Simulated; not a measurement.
# TlAg3Te2: a trial structure relaxed

Aim: relax TlAg3Te2 from this start, structure reported for this formula (Cmmm, No. 65), and see where it ends.

Computed with an electronic-structure code (DFT PBEsol, scalar-relativistic, plane waves, PAW, unless a step's input says otherwise).

## Step 1: Starting point

The structure is orthorhombic, space group Cmmm (No. 65). The conventional cell has a = 4.600 Å, b = 15.450 Å, c = 4.760 Å, α = 90.00°, β = 90.00°, γ = 90.00°. Tl (site symmetry mmm) is surrounded by 4 Te at 3.06 Å and 4 Ag at 3.31 Å. Around Ag (site symmetry mmm) lie 4 Te at 3.00 Å and 4 Tl at 3.31 Å. Around Ag (site symmetry m2m) lie 2 Ag at 3.05 Å and 4 Te at 3.44 Å. Te (site symmetry m2m) has 6 Ag at 3.00 to 3.44 Å and 2 Tl at 3.06 Å in its first shell of neighbours.

Structure file:

```
Tl Ag Te
1.0
     2.30000   -7.72500    0.00000
     2.30000    7.72500    0.00000
     0.00000    0.00000    4.76000
Tl Ag Te
1 3 2
Direct
  0.00000 0.00000 0.00000
  0.50000 0.50000 0.50000
  0.31500 0.68500 0.00000
  0.68500 0.31500 0.00000
  0.12500 0.87500 0.50000
  0.87500 0.12500 0.50000
```

## Step 2: Quick check of gap, pressure and forces

File input.yaml:

```yaml
crystal:
  lattice:
    - [2.3, -7.725, 0.0]
    - [2.3, 7.725, 0.0]
    - [0.0, 0.0, 4.76]
  atoms:
    - { symbol: Tl, position: [0.0, 0.0, 0.0] }
    - { symbol: Ag, position: [0.5, 0.5, 0.5] }
    - { symbol: Ag, position: [0.315, 0.685, 0.0] }
    - { symbol: Ag, position: [0.685, 0.315, 0.0] }
    - { symbol: Te, position: [0.125, 0.875, 0.5] }
    - { symbol: Te, position: [0.875, 0.125, 0.5] }
basis:
  ecutwfc: 420
kpoints:
  mp_grid: { grid: [4, 4, 4] }
hamiltonian:
  xc: pbesol
scf:
  occupations: { method: gaussian, width: 0.1 }
  lower_state_search: "off"
output:
  forces: true
  stress: true
  eigenvalues: true
```

Launch:

```console
dft run input.yaml --threads 1 --pin off --max-ram 2560MiB --backend cpu --events-out ev --progress --plain --runs-dir out
```

Output, cut to the lines that bear on the results:

```text
[...]
SCF converged after 9 iterations
Free energy (F): -47663.098550 eV
[...]
E sigma→0 (E₀):  -47663.087404 eV
Entropy (-TS):   -0.022293 eV (-3.715 meV/atom)
Fermi energy:    9.677410 eV
[...]
--- Forces (eV/Å), atoms counted from 1 ---
  atom   1  Tl     0.00000000     0.00000000     0.00000000
  atom   2  Ag    -0.00000000     0.00000000     0.00000000
  atom   3  Ag     0.00000000     0.24824066     0.00000000
  atom   4  Ag     0.00000000    -0.24824066     0.00000000
  atom   5  Te     0.00000000    -1.23770255     0.00000000
  atom   6  Te     0.00000000     1.23770255     0.00000000
[...]
--- Stress (GPa, compression-positive) ---
       -8.028900       0.000000       0.000000
        0.000000      -3.134401       0.000000
        0.000000       0.000000      -3.652081
  P = ⅓ Tr σ = -4.9385 GPa (-49.385 kbar)
--- Band table (eV; the first three rows and the last of 21) ---
[...]
```

Run time: 13 s. Hardware: 1 thread of Arm Neoverse V1, shared host; peak memory 0.53 GiB.

Read-out: pressure -4.9 GPa, largest force 1.24 eV/Å, gap on this mesh none (metal). With stress or forces this large, a rough relaxation on a coarse mesh goes ahead of the careful one.

## Step 3: A loose first relaxation

Edit input.yaml of step 2 so:

```diff
@@ -25 +25,6 @@
   eigenvalues: true
+relax:
+  adjacent_minimum: "off"
+  f_tol: 0.04
+  max_steps: 70
+  cell: { stress_tol: 0.4 }
```

Launch:

```console
dft run input.yaml --threads 1 --pin off --max-ram 2560MiB --backend cpu --events-out ev --progress --plain --runs-dir out
```

Output:

```text
Warning: RAYON_NUM_THREADS=1 ignored (pool sized by the plan → 1); use --threads N
Engine: dft, aarch64-unknown-linux-gnu
Pseudopotentials: kind: paw
Pseudopotential: Tl, paw, valence charge 13, recommended cutoff 420 eV (normal), Tl.paw
Pseudopotential: Ag, paw, valence charge 19, recommended cutoff 420 eV (normal), Ag.paw
Pseudopotential: Te, paw, valence charge 16, recommended cutoff 420 eV (normal), Te.paw
Functional definition: PBEsol
  exchange = pbesol_x
  correlation = pbesol_c
Crystal: 6 atoms, lattice volume = 169.147 Å³
Basis set: ecut = 420 eV, 3293 PW (Γ), exchange–correlation on 108×108×64 points (8 copies of the dense FFT grid, shifted against one another)
Bands: 62, of which v1, the nominal top of the filled ones, is band 51 counted from 1 (50 counted from 0)
Symmetry: 8 space group operations
Space group: Cmmm (ITA 65), of the structure as read, at distance tolerance 5.5e-5 Å
k-points: 21 of 64
Non-local potential: Tl, projectors of the file, l = 0: 2, l = 1: 2, l = 2: 2, l = 3: 1
Non-local potential: Ag, projectors of the file, l = 0: 3, l = 1: 2, l = 2: 2, l = 3: 1
Non-local potential: Te, projectors of the file, l = 0: 2, l = 1: 2, l = 2: 2, l = 3: 2
PAW form: soft (Blöchl's): semilocal exchange-correlation on the pseudo side does not see the compensation charge
PAW frozen core: Tl, regenerated for the run's functional, and the local potential with it (the file was generated under x = pbe(κ = 0.804, μ = 0.2195149727645171), c = pbe(β = 0.06672455060314922))
PAW frozen core: Ag, regenerated for the run's functional, and the local potential with it (the file was generated under x = pbe(κ = 0.804, μ = 0.2195149727645171), c = pbe(β = 0.06672455060314922))
PAW frozen core: Te, regenerated for the run's functional, and the local potential with it (the file was generated under x = pbe(κ = 0.804, μ = 0.2195149727645171), c = pbe(β = 0.06672455060314922))
PAW one-centre angular grid: Tl, 590 points (default); XC on 64 Gauss nodes
PAW one-centre angular grid: Ag, 590 points (default); XC on 64 Gauss nodes
PAW one-centre angular grid: Te, 590 points (default); XC on 64 Gauss nodes
Initial density: superposition of atomic densities (neutral atoms: chi_scale 0, normalization atom), corrected by the library's trained network
Initial wavefunctions: pseudopotential atomic-orbital guess
Functional: x = pbesol(κ = 0.804, μ = 0.12345679012345678), c = pbesol(β = 0.046)
SCF iter   1: F=—  HF=-47663.130618 eV  |F-HF|=—  |Δ(HF+E_count)|=         —  Δρ=6.57e-3  dr2=1.23e-1  ethr=1.77e-3  ⟨swp⟩=6.9  Hψ=4922  notcnv=0  defer=13
preconditioner: auto → LDOS  [metal: Δε(μ)=0.014 eV  Ē_g=9.245 eV  σ=0.100 eV  W_gap=0.08  n_scr=44 (ndim 8)  ℏωp=21.7 eV  f_vac=0.010  D(μ)=4.16/eV (n_scr^D=30)  β→1.0]
SCF iter   2: F=—  HF=-47663.117151 eV  |F-HF|=—  |Δ(HF+E_count)|=   1.35e-2  Δρ=6.89e-3  dr2=6.25e-2  ethr=1.21e-4  ⟨swp⟩=2.5  Hψ=2705  notcnv=0  defer=79
preconditioner: auto → Kerker (q_TF=auto, 2.508 Å⁻¹)  [metal: Δε(μ)=0.024 eV  Ē_g=9.364 eV  σ=0.100 eV  W_gap=0.14  n_scr=44 (ndim 8)  ℏωp=21.7 eV  f_vac=0.010  D(μ)=4.58/eV (n_scr^D=30)  β→0.5]
SCF iter   3: F=—  HF=-47663.098986 eV  |F-HF|=—  |Δ(HF+E_count)|=   1.82e-2  Δρ=1.00e-3  dr2=3.82e-3  ethr=6.13e-5  ⟨swp⟩=2.0  Hψ=2167  notcnv=0  defer=79
SCF iter   4: F=—  HF=-47663.098490 eV  |F-HF|=—  |Δ(HF+E_count)|=   4.95e-4  Δρ=3.76e-4  dr2=5.08e-4  ethr=3.75e-6  ⟨swp⟩=1.9  Hψ=1308  notcnv=0  defer=79
SCF iter   5: F=—  HF=-47663.098478 eV  |F-HF|=—  |Δ(HF+E_count)|=   1.25e-5  Δρ=1.62e-4  dr2=6.10e-5  ethr=4.98e-7  ⟨swp⟩=2.0  Hψ=1645  notcnv=0  defer=79
SCF iter   6: F=—  HF=-47663.098551 eV  |F-HF|=—  |Δ(HF+E_count)|=   7.35e-5  Δρ=6.58e-5  dr2=1.15e-5  ethr=5.98e-8  ⟨swp⟩=2.0  Hψ=2283  notcnv=0  defer=79
SCF iter   7: F=—  HF=-47663.098550 eV  |F-HF|=—  |Δ(HF+E_count)|=   1.11e-6  Δρ=2.09e-5  dr2=1.20e-6  ethr=1.13e-8  ⟨swp⟩=2.0  Hψ=2233  notcnv=0  defer=79
SCF iter   8: F=—  HF=-47663.098550 eV  |F-HF|=—  |Δ(HF+E_count)|=   1.29e-7  Δρ=6.83e-6  dr2=1.48e-7  ethr=1.18e-9  ⟨swp⟩=2.0  Hψ=1712  notcnv=0  defer=79
SCF iter   9: F=-47663.098550 eV  HF=-47663.098550 eV  |F-HF|=8.75e-9  |Δ(HF+E_count)|=  5.24e-10  Δρ=2.85e-6  dr2=2.42e-8  ethr=9.80e-11  ⟨swp⟩=10.3  Hψ=5860  notcnv=0
SCF 1 converged in 9 iterations: F = -47663.098550 eV  dr2 = 2.42e-8
relax step   1: F+E_penalty+E_count = -47663.09855047 eV  Δ(F+E_penalty+E_count) = +0.000e0 eV  max|allowed force component| = 1.238e0 eV/Å  Δτ_max = 0.0000 Å  P = -4.938 GPa  Ω = 169.147 Å³  (9 SCF iters, dr2 threshold 1.00e-7 eV, accepted)
[... from here on, the SCF cycles and remarks between the steps are left out ...]
relax step   2: F+E_penalty+E_count = -47663.94906389 eV  Δ(F+E_penalty+E_count) = -8.505e-1 eV  max|allowed force component| = 7.561e-1 eV/Å  Δτ_max = 0.1959 Å  P = -4.492 GPa  Ω = 156.562 Å³  energy of the carried Pulay correction = +2.661e-3 eV  (8 SCF iters, dr2 threshold 6.00e-7 eV, accepted)
relax step   3: F+E_penalty+E_count = -47664.45196803 eV  Δ(F+E_penalty+E_count) = -5.029e-1 eV  max|allowed force component| = 4.151e-1 eV/Å  Δτ_max = 0.1447 Å  P = -0.969 GPa  Ω = 141.537 Å³  energy of the carried Pulay correction = +6.122e-3 eV  (7 SCF iters, dr2 threshold 6.00e-7 eV, accepted)
relax step   4: F+E_penalty+E_count = -47664.53478627 eV  Δ(F+E_penalty+E_count) = -8.282e-2 eV  max|allowed force component| = 2.325e-1 eV/Å  Δτ_max = 0.1328 Å  P = +0.926 GPa  Ω = 135.497 Å³  energy of the carried Pulay correction = +7.610e-3 eV  (7 SCF iters, dr2 threshold 6.00e-7 eV, accepted)
relax step   5: F+E_penalty+E_count = -47664.56262215 eV  Δ(F+E_penalty+E_count) = -2.784e-2 eV  max|allowed force component| = 5.669e-2 eV/Å  Δτ_max = 0.0484 Å  P = +0.161 GPa  Ω = 136.763 Å³  energy of the carried Pulay correction = +7.293e-3 eV  (6 SCF iters, dr2 threshold 6.00e-7 eV, accepted)
relax step   6: F+E_penalty+E_count = -47664.58255301 eV  Δ(F+E_penalty+E_count) = -1.993e-2 eV  max|allowed force component| = 6.015e-2 eV/Å  Δτ_max = 0.0348 Å  P = +0.228 GPa  Ω = 136.865 Å³  energy of the carried Pulay correction = +7.267e-3 eV  (6 SCF iters, dr2 threshold 6.00e-7 eV, accepted)
relax step   7: F+E_penalty+E_count = -47664.65783682 eV  Δ(F+E_penalty+E_count) = -7.528e-2 eV  max|allowed force component| = 1.912e-1 eV/Å  Δτ_max = 0.0409 Å  P = +0.444 GPa  Ω = 137.621 Å³  energy of the carried Pulay correction = +7.080e-3 eV  (7 SCF iters, dr2 threshold 6.00e-7 eV, accepted)
relax step   8: F+E_penalty+E_count = -47664.70069509 eV  Δ(F+E_penalty+E_count) = -4.286e-2 eV  max|allowed force component| = 1.967e-1 eV/Å  Δτ_max = 0.0264 Å  P = +0.942 GPa  Ω = 138.149 Å³  energy of the carried Pulay correction = +6.949e-3 eV  (7 SCF iters, dr2 threshold 6.00e-7 eV, accepted)
relax step   9: F+E_penalty+E_count = -47664.67860928 eV  Δ(F+E_penalty+E_count) = +2.209e-2 eV  max|allowed force component| = 4.702e-1 eV/Å  Δτ_max = 0.1952 Å  P = -1.712 GPa  Ω = 144.428 Å³  energy of the carried Pulay correction = +5.430e-3 eV  (8 SCF iters, dr2 threshold 6.00e-7 eV, rejected (line search))
relax step  10: F+E_penalty+E_count = -47664.75328942 eV  Δ(F+E_penalty+E_count) = -5.259e-2 eV  max|allowed force component| = 1.382e-1 eV/Å  Δτ_max = 0.0972 Å  P = -0.627 GPa  Ω = 141.193 Å³  energy of the carried Pulay correction = +6.205e-3 eV  (10 SCF iters, accepted)
relax step  11: F+E_penalty+E_count = -47664.81310391 eV  Δ(F+E_penalty+E_count) = -5.981e-2 eV  max|allowed force component| = 9.271e-2 eV/Å  Δτ_max = 0.0548 Å  P = -0.264 GPa  Ω = 140.607 Å³  energy of the carried Pulay correction = +6.347e-3 eV  (7 SCF iters, dr2 threshold 6.00e-7 eV, accepted)
relax step  12: F+E_penalty+E_count = -47664.94281303 eV  Δ(F+E_penalty+E_count) = -1.297e-1 eV  max|allowed force component| = 1.464e-1 eV/Å  Δτ_max = 0.0360 Å  P = -0.963 GPa  Ω = 142.566 Å³  energy of the carried Pulay correction = +5.874e-3 eV  (7 SCF iters, dr2 threshold 6.00e-7 eV, accepted)
relax step  13: F+E_penalty+E_count = -47664.97317169 eV  Δ(F+E_penalty+E_count) = -3.036e-2 eV  max|allowed force component| = 1.367e-1 eV/Å  Δτ_max = 0.0161 Å  P = +0.190 GPa  Ω = 140.146 Å³  energy of the carried Pulay correction = +6.459e-3 eV  (7 SCF iters, dr2 threshold 6.00e-7 eV, accepted)
relax step  14: F+E_penalty+E_count = -47665.03034968 eV  Δ(F+E_penalty+E_count) = -5.718e-2 eV  max|allowed force component| = 1.394e-1 eV/Å  Δτ_max = 0.0604 Å  P = -0.308 GPa  Ω = 140.272 Å³  energy of the carried Pulay correction = +6.428e-3 eV  (6 SCF iters, dr2 threshold 6.00e-7 eV, accepted)
relax step  15: F+E_penalty+E_count = -47665.05470279 eV  Δ(F+E_penalty+E_count) = -2.435e-2 eV  max|allowed force component| = 1.226e-1 eV/Å  Δτ_max = 0.0155 Å  P = +0.032 GPa  Ω = 139.238 Å³  energy of the carried Pulay correction = +6.681e-3 eV  (6 SCF iters, dr2 threshold 6.00e-7 eV, accepted)
relax step  16: F+E_penalty+E_count = -47665.06651444 eV  Δ(F+E_penalty+E_count) = -1.181e-2 eV  max|allowed force component| = 1.179e-1 eV/Å  Δτ_max = 0.0497 Å  P = +0.691 GPa  Ω = 136.606 Å³  energy of the carried Pulay correction = +7.332e-3 eV  (7 SCF iters, dr2 threshold 6.00e-7 eV, accepted)
relax step  17: F+E_penalty+E_count = -47665.06360888 eV  Δ(F+E_penalty+E_count) = +2.906e-3 eV  max|allowed force component| = 1.457e-1 eV/Å  Δτ_max = 0.0577 Å  P = -0.659 GPa  Ω = 138.240 Å³  energy of the carried Pulay correction = +6.927e-3 eV  (7 SCF iters, dr2 threshold 6.00e-7 eV, rejected (line search))
relax step  18: F+E_penalty+E_count = -47665.07250809 eV  Δ(F+E_penalty+E_count) = -5.994e-3 eV  max|allowed force component| = 1.753e-2 eV/Å  Δτ_max = 0.0196 Å  P = -0.010 GPa  Ω = 137.696 Å³  energy of the carried Pulay correction = +7.061e-3 eV  (9 SCF iters, accepted)
relax step  19: F+E_penalty+E_count = -47665.07277508 eV  Δ(F+E_penalty+E_count) = -2.670e-4 eV  max|allowed force component| = 1.715e-2 eV/Å  Δτ_max = 0.0000 Å  P = +0.012 GPa  Ω = 137.696 Å³  stress off target by 1.23e-1 GPa  SCF on the basis re-selected at this cell (its energy is not comparable with the rows above)  (5 SCF iters)
basis re-selected at this cell: Δ(F+E_penalty+E_count) = -2.670e-4 eV, ΔP = +0.022 GPa vs the last step (what re-selecting the basis moved, of the pressure what is left beyond the Pulay correction that the steps carried, after the strain that the cell walked since its last selection, with what the two solves' SCF thresholds leave and, on support functions, any second-order correction that the steps lacked; it is no measure of the basis error at this ecutwfc). The dense FFT grid was sized anew with the basis: this SCF ran on 60×60×36 points, the steps before it on 54×54×32, so part of this shift can come from that change (see relax.cell in the input reference). This SCF's stress stands 1.23e-1 GPa from its target on what of the cell is left free (relax.cell.stress_tol is 4.00e-1 GPa) and its largest allowed force component is 1.72e-2 eV/Å (relax.f_tol is 4.00e-2 eV/Å): within both
SCF converged after 5 iterations
Free energy (F): -47665.072775 eV
Harris-Foulkes:  -47665.072775 eV  (|F-HF|=3.13e-10)
Internal energy: -47665.063234 eV  (E = F + TS)
E sigma→0 (E₀):  -47665.068005 eV
Entropy (-TS):   -0.009541 eV (-1.590 meV/atom)
Fermi energy:    13.297394 eV
--- Per-component energies (eV) ---
  E_band       = -1285.714672
  E_kinetic    = 2279.032907
  E_local      = -10881.555546  (includes V_loc(G=0)·N_el)
  E_nonlocal   = -45.623242
  E_hartree    = 5343.366829
  E_xc         = -1026.219265
  E_vxc        = -1053.003962  (∫ρ·V_xc dr)
  E_paw        = -30692.892446  (= ΣΔE_a)
  E_vpaw       = -2271.300103  (= ΣTr[D̂ρ^β])
  E_aug_tail   = 0.000526  (compensation charges beyond the density's cutoff)
  E_ewald      = -12642.929109
  E_core_change = 1.756113  (= ΣΔE_core)
  E_smearing   = -0.009541  (= −TS)
  E_closure    = -0.000000  (closes the sum)
  Σ components = -47665.072775   (vs F -47665.072775, Δ=0.00e0)
--- Forces (eV/Å), atoms counted from 1 ---
  atom   1  Tl     0.00000000     0.00000000     0.00000000
  atom   2  Ag     0.00000000     0.00000000     0.00000000
  atom   3  Ag     0.00000000    -0.00202409    -0.00000000
  atom   4  Ag     0.00000000     0.00202409     0.00000000
  atom   5  Te     0.00000000     0.01715184     0.00000000
  atom   6  Te     0.00000000    -0.01715184    -0.00000000
  max |Σ_I F_I| component: 3.47e-18 eV/Å
--- Stress (GPa, compression-positive) ---
       -0.023448       0.000000      -0.000000
        0.000000      -0.063455      -0.000000
       -0.000000      -0.000000       0.122906
  P = ⅓ Tr σ = 0.0120 GPa (0.120 kbar)
--- Band table (eV; the first three rows and the last of 21) ---
  k-point 0: bands = ["-78.7988", "-78.7035", "-78.6971", "-42.3747", "-42.2918", "-42.2826", "-42.2423", "-42.2217", "-42.2187", "-42.2106", "-42.1974", "-42.1804", "-23.8849", "-23.8848", "-23.8582", "-23.8579", "-23.8017", "-23.8003", "-23.7901", "-23.7875", "-23.7857", "-23.7824", "0.3910", "1.0818", "1.3512", "1.6742", "1.7654", "1.8963", "2.0119", "4.8439", "7.5389", "7.8146", "8.0444", "8.1741", "8.2243", "8.2712", "8.5424", "8.7485", "8.9005", "8.9155", "8.9422", "9.0287", "9.0584", "9.1510", "9.2077", "9.6567", "10.4731", "11.0769", "11.2579", "12.3971", "12.6409", "13.1068", "14.6010", "15.0685", "15.2534", "18.3416", "18.9165", "19.8937", "20.4992", "20.8562", "21.0200", "21.3175"]
[... 3 lines left out ...]
--- Relaxed structure (18 steps of the walk, 16 accepted, 1 SCFs on fresh bases) ---
  F+E_penalty+E_count = -47665.07277508 eV   max|allowed force component| = 1.715e-2 eV/Å   (the final SCF, on the basis selected at the relaxed cell)
  cell:  # Å, volume = 137.6959 Å³
    - [1.6126202333901216, -8.562104704395942, 0.0]
    - [1.6126202333901216, 8.562104704395942, 0.0]
    - [0.0, 0.0, 4.986299191290512]
  atoms:
    - { symbol: Tl, position: [-4.491193465312121e-19, 4.491193465312121e-19, 0.0] }
    - { symbol: Ag, position: [0.49999999999999994, 0.49999999999999994, 0.49999999999999994] }
    - { symbol: Ag, position: [0.319145656455598, 0.6808543435444019, 0.0] }
    - { symbol: Ag, position: [0.6808543435444019, 0.319145656455598, 0.0] }
    - { symbol: Te, position: [0.1494037655290018, 0.8505962344709981, 0.49999999999999994] }
    - { symbol: Te, position: [0.8505962344709981, 0.1494037655290018, 0.49999999999999994] }
```

Run time: 4.3 min. Hardware: 1 thread of Arm Neoverse V1, shared host; peak memory 0.55 GiB.

Step by step:

```csv
step,energy from step 1 (eV/cell),largest force component (eV/Å),pressure (GPa),volume (Å³)
1,0.0000,1.2377,-4.94,169.15
2,-0.8505,0.7561,-4.49,156.56
3,-1.3534,0.4151,-0.97,141.54
4,-1.4362,0.2325,0.93,135.50
5,-1.4641,0.0567,0.16,136.76
6,-1.4840,0.0602,0.23,136.87
7,-1.5593,0.1912,0.44,137.62
8,-1.6021,0.1967,0.94,138.15
9,-1.5801,0.4702,-1.71,144.43
10,-1.6547,0.1382,-0.63,141.19
11,-1.7146,0.0927,-0.26,140.61
12,-1.8443,0.1464,-0.96,142.57
13,-1.8746,0.1367,0.19,140.15
14,-1.9318,0.1394,-0.31,140.27
15,-1.9562,0.1226,0.03,139.24
16,-1.9680,0.1179,0.69,136.61
17,-1.9651,0.1457,-0.66,138.24
18,-1.9740,0.0175,-0.01,137.70
19,-1.9742,0.0172,0.01,137.70
```

Step 1 is the start. Step 19 repeats the geometry before it on a plane-wave basis chosen anew for that cell, so its energy need not be comparable with the rows above. Steps 9, 17 were tried and not accepted.

Lengths and angles in the start's conventional setting:

|  | before | after | change |
| --- | --- | --- | --- |
| a (Å) | 4.600 | 3.225 | -29.9 % |
| b (Å) | 15.450 | 17.124 | +10.8 % |
| c (Å) | 4.760 | 4.986 | +4.8 % |
| volume (Å³/atom) | 28.19 | 22.95 | -18.6 % |
| shortest distance (Å) | 3.003 | 2.865 | -4.6 % |
| space group (0.01 Å) | Cmmm | Cmmm | same |

The run keeps the 8 symmetry operations of the start, so it could not have lowered the symmetry.

[end of part 1 of 3]
